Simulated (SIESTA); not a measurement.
## HfB in SIESTA: the effect of functional

HfB:

```
Hf B
1.0
     0.00000    2.31000    2.31000
     2.31000    0.00000    2.31000
     2.31000    2.31000    0.00000
Hf B
1 1
Direct
  0.50000 0.50000 0.50000
  0.00000 0.00000 0.00000
```

Alike in all runs:

```yaml
Program: SIESTA 5.4.2
Task: band structure
Potentials_or_basis: PseudoDojo 0.4 standard (PBE files)
Basis: DZP (energy shift 0.003 Ry; two zetas on semicore shells)
Grid_cutoff: 800 Ry
Energy_shift: 0.003 Ry
k_mesh: 10 × 10 × 10
Occupations: fermi-dirac, width 0.05 eV
Spin: no spin polarisation
```

```tsv
functional	pressure (GPa)
PBE	31.7
vdW-DF	?
vdW-DF2	40.5
optB88-vdW	31.8
vdW-DF-C09	26.6
vdW-DF-cx	27.3
```

Q: What does the run with functional vdW-DF give?

A: Pressure 36.9 GPa.

Caveats: short orbitals over semicore shells can move pressures by several GPa; the basis of atomic orbitals isn't converged, which shifts pressures, moduli and gaps; the potentials were made for another functional, which shifts forces and pressure (some runs); the pressure on the cell as given is tens of GPa (some runs).

Cost: 6 timed runs behind this (inputs of 2 atoms) took 73 to 98 s of wall time each (median 89 s), on one thread of Intel Xeon 6975P-C (Granite Rapids). For example: PBE band structure, 73 s; vdW-DF band structure, 98 s. This isn't a like-for-like benchmark. The hosts were shared with other jobs.
